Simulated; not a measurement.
# C₂H₆ClInN radical: a spread of methods and bases

How do the results and run time of C₂H₆ClInN radical respond when the settings are drawn wide?

Method: the settings change from run to run; program: unnamed code, Gaussian basis.

## Step 1: The geometry

An earlier PBE0-D4 in a triple-zeta def2 set relaxation fixed the geometry. In takes a core potential in def2 sets; no spin-orbit term is included.

SMILES `[CH2][N](C)[InH][Cl]`, 11 atoms, charge 0, spin multiplicity 2.

Atoms are counted from 1 here; the program's logs count them from 0.

Bond lengths: C1–N2 1.261 Å, C1–H6 1.093 Å, C1–H7 1.088 Å, N2–C3 1.445 Å, N2–In4 2.385 Å, C3–H8 1.092 Å, C3–H9 1.094 Å, C3–H10 1.092 Å, In4–Cl5 2.411 Å, In4–H11 1.764 Å. Angles: N2–C1–H6 121.5°, N2–C1–H7 118.7°, H6–C1–H7 119.7°, C1–N2–C3 120.3°, C1–N2–In4 121.6°, C3–N2–In4 118.1°, N2–C3–H8 109.2°, N2–C3–H9 112.3°, N2–C3–H10 108.9°, H8–C3–H9 109.4°, H8–C3–H10 107.4°, H9–C3–H10 109.6°, N2–In4–Cl5 91.7°, N2–In4–H11 96.7°, Cl5–In4–H11 114.5°.

As a file:

```
C     0.07531    1.32865    0.42490
N    -0.07748    0.09928    0.18776
C    -1.39852   -0.48506    0.19585
In    1.78122   -1.32953   -0.25193
Cl    3.28962    0.54847   -0.36405
H    -0.77603    1.97876    0.64431
H     1.08077    1.74479    0.40378
H    -1.43516   -1.27818    0.94619
H    -2.17737    0.25312    0.40964
H    -1.58782   -0.94526   -0.77644
H     1.22544   -1.91506   -1.82001
```

## Step 2: RPA/x2c-TZVPPall

Options: multiplicity 4, atoms shaken by 0.03 Å, a point charge of 2.00 e beside it, correlated electrons set to all, high accuracy.

The input, in.yaml:

```yaml
crystal:
  periodic: [false, false, false]
  atoms:
    - {symbol: C, position_ang: [0.100356, 1.364126, 0.392814]}
    - {symbol: N, position_ang: [-0.125486, 0.096956, 0.210749]}
    - {symbol: C, position_ang: [-1.387622, -0.480921, 0.164591]}
    - {symbol: In, position_ang: [1.767754, -1.292877, -0.212836]}
    - {symbol: Cl, position_ang: [3.320411, 0.546652, -0.352870]}
    - {symbol: H, position_ang: [-0.768784, 1.945019, 0.664999]}
    - {symbol: H, position_ang: [1.096010, 1.715456, 0.403578]}
    - {symbol: H, position_ang: [-1.404453, -1.271031, 0.949245]}
    - {symbol: H, position_ang: [-2.197526, 0.239811, 0.409175]}
    - {symbol: H, position_ang: [-1.603640, -0.912880, -0.776820]}
    - {symbol: H, position_ang: [1.259602, -1.898378, -1.789369]}
basis:
  gaussian: {orbitals: x2c-TZVPPall, point_charges: [{charge: 2.00, position_ang: [7.029, 0.464, 0.425]}]}
magnetization: {spin_polarized: true, initial_magnetization: 3}
hamiltonian: {xc: {name: HF}}
correlation: {method: rpa, electrons: all}
accuracy: high
```

Command:

```sh
$ dft run in.yaml --threads 2 --pin off --events-out ev --progress --plain --max-ram 32768MiB --backend cuda --devices 0, --max-vram 18GiB
```

Output:

```text
Functional definition: HF
  name "HF"
  cite "Fock, Z. Phys. 61, 126 (1930) doi:10.1007/BF01340294"
  parent pbe
  exchange = exact_x
  correlation = 0
4992 factors; integrals over basis functions are off by at most 3.7e-8 eV
mean field evaluation 1: about -176134.7472 eV, gradient 2.4e1 eV
mean field evaluation 2: about -176134.7655 eV, gradient 2.4e1 eV
mean field evaluation 4: about -176139.1246 eV, gradient 4.0e0 eV
mean field evaluation 8: about -176139.5448 eV, gradient 9.6e-1 eV
mean field evaluation 16: about -176140.2533 eV, gradient 1.1e-1 eV
mean field evaluation 32: about -176140.2486 eV, gradient 5.8e-1 eV
mean field -176140.25397907 eV, -6473.0349415786 hartree, gradient 3.3e-8 eV, S^2 3.784882; 4 other end points of the search recorded, 0 dependent functions left out
reference -176140.25397907 eV, -6473.0349415786 hartree; 47, 44 occupied and 232, 235 virtual orbitals, 4992 factors
Total energy: -176182.91472102 eV, -6474.6026949286 hartree
Relativity: scalar
```

Wall time 11 s (1 × H100 (card shared with other runs) with 2 threads of AMD EPYC 7R13, shared host); peak host memory 2.4 GiB.

⟨S²⟩ 3.785.

## Step 3: r2SCAN0/def2-mTZVP

Options: high accuracy.

The input, in.yaml:

```yaml
crystal:
  periodic: [false, false, false]
  atoms:
    - {symbol: C, position_ang: [0.075315, 1.328653, 0.424895]}
    - {symbol: N, position_ang: [-0.077482, 0.099283, 0.187765]}
    - {symbol: C, position_ang: [-1.398520, -0.485058, 0.195847]}
    - {symbol: In, position_ang: [1.781224, -1.329532, -0.251925]}
    - {symbol: Cl, position_ang: [3.289621, 0.548472, -0.364050]}
    - {symbol: H, position_ang: [-0.776026, 1.978762, 0.644305]}
    - {symbol: H, position_ang: [1.080770, 1.744785, 0.403781]}
    - {symbol: H, position_ang: [-1.435157, -1.278180, 0.946189]}
    - {symbol: H, position_ang: [-2.177372, 0.253125, 0.409644]}
    - {symbol: H, position_ang: [-1.587818, -0.945259, -0.776438]}
    - {symbol: H, position_ang: [1.225444, -1.915062, -1.820014]}
basis:
  gaussian: {orbitals: def2-mTZVP}
magnetization: {spin_polarized: true, initial_magnetization: 1}
hamiltonian: {xc: {name: r2SCAN0}}
accuracy: high
```

Command:

```sh
$ dft run in.yaml --threads 2 --pin off --events-out ev --progress --plain --max-ram 32768MiB --backend cpu
```

Output, cut to the lines that bear on the results:

```text
Functional definition: r2SCAN0
  name "r2SCAN0"
  cite "Bursch, Neugebauer, Ehlert & Grimme, J. Chem. Phys. 156, 134105 (2022) doi:10.1063/5.0086040"
  cite "Furness, Kaplan, Ning, Perdew & Sun, J. Phys. Chem. Lett. 11, 8208 (2020) doi:10.1021/acs.jpclett.0c02405"
  cite "Furness, Kaplan, Ning, Perdew & Sun, J. Phys. Chem. Lett. 11, 9248 (2020) doi:10.1021/acs.jpclett.0c03077"
  parent r2scan
[...]
2844 factors; integrals over basis functions are off by at most 1.2e-8 eV
[...]
mean field -21357.41665603 eV, -784.8705855321 hartree, gradient 3.0e-8 eV, S^2 0.757036; 0 other end points of the search recorded, 0 dependent functions left out
reference -21357.41666094 eV, -784.8705857127 hartree; 32, 31 occupied and 101, 102 virtual orbitals, 2844 factors
Total energy: -21357.41666094 eV, -784.8705857127 hartree
```

It took 29 s on 2 threads of AMD EPYC 7R13, shared host; peak memory 1.2 GiB.

⟨S²⟩ 0.757.

## Step 4: revPBE/x2c-TZVPPall

Set apart from the defaults: D3(BJ) with three-body dispersion.

Edit in.yaml of step 3 so:

```diff
@@ -15,5 +15,4 @@
 basis:
-  gaussian: {orbitals: def2-mTZVP}
+  gaussian: {orbitals: x2c-TZVPPall}
 magnetization: {spin_polarized: true, initial_magnetization: 1}
-hamiltonian: {xc: {name: r2SCAN0}}
-accuracy: high
+hamiltonian: {xc: {name: revPBE}, dispersion: d3bjatm}
```

Command:

```sh
$ dft run in.yaml --threads 2 --pin off --events-out ev --progress --plain --max-ram 32768MiB --backend cuda --devices 0, --max-vram 18GiB
```

Output:

```text
Functional definition: revPBE
  name "revPBE"
  cite "Zhang & Yang, Phys. Rev. Lett. 80, 890 (1998) doi:10.1103/PhysRevLett.80.890"
  cite "Perdew, Burke & Ernzerhof, Phys. Rev. Lett. 77, 3865 (1996) doi:10.1103/PhysRevLett.77.3865"
  parameter kappa = 1.245
  parameter beta = 0.06672455060314922
  exchange = pbe_x(kappa = kappa, mu = beta*pi^2/3)
  correlation = pbe_c(beta = beta)
1719 factors; their error is unknown
mean field evaluation 1: about -176229.6874 eV, gradient 6.0e1 eV
mean field evaluation 2: about -175948.3169 eV, gradient 1.8e2 eV
mean field evaluation 4: about -176246.6697 eV, gradient 3.0e1 eV
mean field evaluation 8: about -176250.6516 eV, gradient 8.5e-1 eV
mean field evaluation 16: about -176250.6283 eV, gradient 2.8e-3 eV
mean field -176250.62825067 eV, -6477.0911212456 hartree, gradient 7.0e-5 eV, S^2 0.752764; 1 other end points of the search recorded, 0 dependent functions left out
reference -176250.62831209 eV, -6477.0911235025 hartree; 46, 45 occupied and 233, 234 virtual orbitals, 1719 factors
Total energy: -176251.23958535 eV, -6477.1135873805 hartree
Relativity: scalar
```

Wall time 6 s (1 × H100 (card shared with other runs) with 2 threads of AMD EPYC 7R13, shared host); peak host memory 0.85 GiB.

⟨S²⟩ 0.753.

## Step 5: SPW92/def2-SVP

Options: the search for lower states set to off.

Edit in.yaml of step 4 so:

```diff
@@ -15,4 +15,6 @@
 basis:
-  gaussian: {orbitals: x2c-TZVPPall}
+  gaussian: {orbitals: def2-SVP}
 magnetization: {spin_polarized: true, initial_magnetization: 1}
-hamiltonian: {xc: {name: revPBE}, dispersion: d3bjatm}
+hamiltonian: {xc: {name: SPW92}}
+scf: {lower_state_search: off}
+output: {forces: true}
```

Command:

```sh
$ dft run in.yaml --threads 2 --pin off --events-out ev --progress --plain --max-ram 32768MiB --backend cpu
```

Output, cut to the lines that bear on the results:

```text
Functional definition: SPW92
  name "SPW92"
  cite "Dirac, Proc. Camb. Phil. Soc. 26, 376 (1930) doi:10.1017/S0305004100016108"
  cite "Slater, Phys. Rev. 81, 385 (1951) doi:10.1103/PhysRev.81.385"
  cite "Perdew & Wang, Phys. Rev. B 45, 13244 (1992) doi:10.1103/PhysRevB.45.13244"
[...]
1347 factors; their error is unknown
[...]
mean field -21269.79371337 eV, -781.6505017824 hartree, gradient 8.3e-6 eV, S^2 0.751472; 0 other end points of the search recorded, 0 dependent functions left out
[...]
reference -21269.79375568 eV, -781.6505033373 hartree; 32, 31 occupied and 84, 85 virtual orbitals, 1347 factors
Total energy: -21269.79375568 eV, -781.6505033373 hartree
Atom 0 at     0.075315     1.328653     0.424895 Å, force     0.055832     0.055806     0.018940 eV/Å
Atom 1 at    -0.077482     0.099283     0.187765 Å, force    -0.412454    -0.888489    -0.169294 eV/Å
Atom 2 at    -1.398520    -0.485058     0.195847 Å, force     0.982655     0.397507    -0.001627 eV/Å
Atom 3 at     1.781224    -1.329532    -0.251925 Å, force    -0.107826     0.145042     0.156049 eV/Å
Atom 4 at     3.289621     0.548472    -0.364050 Å, force    -0.110660     0.052741     0.038118 eV/Å
Atom 5 at    -0.776026     1.978762     0.644305 Å, force    -0.588987     0.405669     0.157499 eV/Å
Atom 6 at     1.080770     1.744785     0.403781 Å, force     0.852892     0.238312    -0.068746 eV/Å
Atom 7 at    -1.435157    -1.278180     0.946189 Å, force    -0.038474    -0.501572     0.411623 eV/Å
Atom 8 at    -2.177372     0.253125     0.409644 Å, force    -0.462870     0.449813     0.129798 eV/Å
Atom 9 at    -1.587818    -0.945259    -0.776438 Å, force    -0.121823    -0.321410    -0.569152 eV/Å
Atom 10 at     1.225444    -1.915062    -1.820014 Å, force    -0.048285    -0.033420    -0.103207 eV/Å
Dipole moment:    -1.138330     0.151661     0.269419 e Å
Checks for a lower state left out: stability, starts, cluster_reference, orbital_swaps, neighbouring_geometries, increment
```

Run time: 1.4 s. Hardware: 2 threads of AMD EPYC 7R13, shared host.

Largest force 1.060 eV/Å, dipole 5.67 D, ⟨S²⟩ 0.751.

## Step 6: B97M-V/def2-TZVPD

This run has atoms shaken by 0.15 Å, relativity set to scalar, the search for lower states set to light.

The input, in.yaml:

```yaml
crystal:
  periodic: [false, false, false]
  atoms:
    - {symbol: C, position_ang: [-0.049724, 1.477313, 0.285502]}
    - {symbol: N, position_ang: [-0.017225, 0.063902, 0.403550]}
    - {symbol: C, position_ang: [-1.357439, -0.497548, 0.308122]}
    - {symbol: In, position_ang: [1.771473, -1.280233, -0.168114]}
    - {symbol: Cl, position_ang: [3.254285, 0.631908, -0.476261]}
    - {symbol: H, position_ang: [-0.905021, 2.100249, 0.530660]}
    - {symbol: H, position_ang: [1.078417, 1.758231, 0.320849]}
    - {symbol: H, position_ang: [-1.408220, -1.264058, 1.020755]}
    - {symbol: H, position_ang: [-2.181869, -0.006726, 0.519171]}
    - {symbol: H, position_ang: [-1.213632, -0.694636, -0.519109]}
    - {symbol: H, position_ang: [1.416589, -1.841840, -1.665936]}
basis:
  gaussian: {orbitals: def2-TZVPD}
magnetization: {spin_polarized: true, initial_magnetization: 1}
hamiltonian: {xc: {name: B97M-V}, pseudopotentials: {relativity: scalar}}
scf: {lower_state_search: light}
output: {forces: true}
```

Launched as before.

Output, cut to the lines that bear on the results:

```text
Functional definition: B97M-V
  name "B97M-V"
  cite "Mardirossian & Head-Gordon, J. Chem. Phys. 142, 074111 (2015) doi:10.1063/1.4907719"
  cite "Becke, J. Chem. Phys. 107, 8554 (1997) doi:10.1063/1.475007"
  cite "Vydrov & Van Voorhis, J. Chem. Phys. 133, 244103 (2010) doi:10.1063/1.3521275"
  # Of w^i u^j: cxij and so on, Table III.
[...]
  gx(w, u) = cx00 + cx01*u + cx02*u^2 + (cx10 + cx11*u)*w
  gss(w, u) = css00 + css02*u^2 + css10*w + (css32*w^3 + css42*w^4)*u^2
  gos(w, u) = cos00 + cos01*u + cos03*u^3 + cos10*w + cos32*w^3*u^2
[...]
      + integral(e_c_pw_mod_opposite_spin*gos(b97_w_opposite, b97_u_opposite)) + vv10(b, c)
1544 factors; their error is unknown
[...]
mean field -21389.25553661 eV, -786.0406428122 hartree, gradient 4.2e-5 eV, S^2 0.752970; 3 other end points of the search recorded, 0 dependent functions left out
[...]
Atom 1 at    -0.017225     0.063902     0.403550 Å, force    -1.620187     7.955645    -0.204060 eV/Å
Atom 2 at    -1.357439    -0.497548     0.308122 Å, force     2.408662     0.921296    12.616896 eV/Å
Atom 3 at     1.771473    -1.280233    -0.168114 Å, force     0.842086     0.711911     1.599574 eV/Å
Atom 4 at     3.254285     0.631908    -0.476261 Å, force    -0.083577    -0.081606     0.138535 eV/Å
Atom 5 at    -0.905021     2.100249     0.530660 Å, force     0.039884    -0.254396    -0.391576 eV/Å
Atom 6 at     1.078417     1.758231     0.320849 Å, force    -2.385418     0.614892    -0.498795 eV/Å
Atom 7 at    -1.408220    -1.264058     1.020755 Å, force     0.116486    -1.899079     0.262161 eV/Å
Atom 8 at    -2.181869    -0.006726     0.519171 Å, force    -3.394647     3.599535     0.609027 eV/Å
Atom 9 at    -1.213632    -0.694636    -0.519109 Å, force     0.229610    -4.996499   -14.534815 eV/Å
Atom 10 at     1.416589    -1.841840    -1.665936 Å, force    -0.571704    -0.653823    -1.504419 eV/Å
Dipole moment:    -1.233673     0.043595     0.317118 e Å
```

Wall time 42 s (2 threads of AMD EPYC 7R13, shared host); peak memory 0.78 GiB.

Largest force 15.371 eV/Å, dipole 6.12 D, ⟨S²⟩ 0.753.

(Continued in part 2 of 2.)
